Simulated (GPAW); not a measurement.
Runs of GPAW 26.7.0 on HfMoC2. The structure is tetragonal, space group P4/mmm (No. 123). The conventional cell has a = 3.191 Å, b = 3.191 Å, c = 4.485 Å, α = 90.00°, β = 90.00°, γ = 90.00°. Around Hf (site symmetry 4/mmm) lie 6 C at 2.24 to 2.26 Å. Mo (site symmetry 4/mmm) is surrounded by 6 C at 2.24 to 2.26 Å. C (site symmetry 4/mmm) has 2 Mo at 2.24 Å and 4 Hf at 2.26 Å as nearest neighbours. Around C (site symmetry 4/mmm) lie 2 Hf at 2.24 Å and 4 Mo at 2.26 Å. The cell comes from a database or a generator and needn't be the stable form of this composition.

```tsv
task	level	potentials or basis	cell	k mesh	optimizer	fmax	max steps	convergence	gap on the mesh (eV)	pressure (GPa)	relaxed volume (Å³/atom)
relaxation of cell and atoms	PBEsol+D3(BJ)+ATM	PAW data sets generated in the run's folder for this functional, pw	relaxed	6 × 6 × 5	BFGS	0.02 eV/Å	60	density=1e-05 forces=0.0001	none	0.0	10.95
relaxation of cell and atoms	PBEsol	PAW data sets generated in the run's folder for this functional, pw	relaxed	6 × 6 × 5	BFGS	0.02 eV/Å	60	density=1e-05 forces=0.0001	none	0.2	11.11
single point	TB-mBJ	GPAW PAW data sets for LDA (gpaw-data 1.2.1), pw	as given	8 × 8 × 6	-	-	-	-	none	-	-
relaxation of cell and atoms	PBEsol+D4	PAW data sets generated in the run's folder for this functional, pw	relaxed	6 × 6 × 5	BFGS	0.02 eV/Å	60	density=1e-05 forces=0.0001	none	0.0	(b)
relaxation of cell and atoms	PBEsol+D3(BJ)	PAW data sets generated in the run's folder for this functional, pw	relaxed	6 × 6 × 5	BFGS	0.02 eV/Å	60	density=1e-05 forces=0.0001	none	0.0	(a)
relaxation of cell and atoms	PBEsol+D3	PAW data sets generated in the run's folder for this functional, pw	relaxed	6 × 6 × 5	BFGS	0.02 eV/Å	60	density=1e-05 forces=0.0001	none	0.0	10.98
```

Alike in all rows: no spin polarisation; cutoff (eV) 800; smearing fermi-dirac 0.05 eV.

**Question.** Estimate the missing entries.

**Answer.** (a) 10.90; (b) 11.01.

Caveats: the real-space grid changes only in steps as the cell moves (some runs); pairwise dispersion overbinds metals, which lowers pressure and volume (some runs); a model potential gives levels but no total energy (some runs); the PAW data sets were made with another functional, which shifts forces and pressure a little (some runs).

A k mesh can miss the band edges, and the runs leave out spin-orbit coupling on Hf, Mo.

A gap of «none» marks a metal or a gap under the smearing width.

Runs at the PBE level aren't shown here.

Run times: 6 timed runs behind this (inputs of 4 atoms) needed 2 to 13 min of wall time each (median 2.7 min), on one thread of Arm Neoverse V1 or Intel Xeon Platinum 8488C (Sapphire Rapids). Among them: PBEsol cell relaxation, 2 min; PBEsol+D3(BJ) cell relaxation, 2.6 min; PBEsol+D4 cell relaxation, 2.7 min; PBEsol+D3 cell relaxation, 3.4 min; TB-mBJ single point, 13 min. Each time covers all that its run computed. The hosts were shared, so the times are rough.
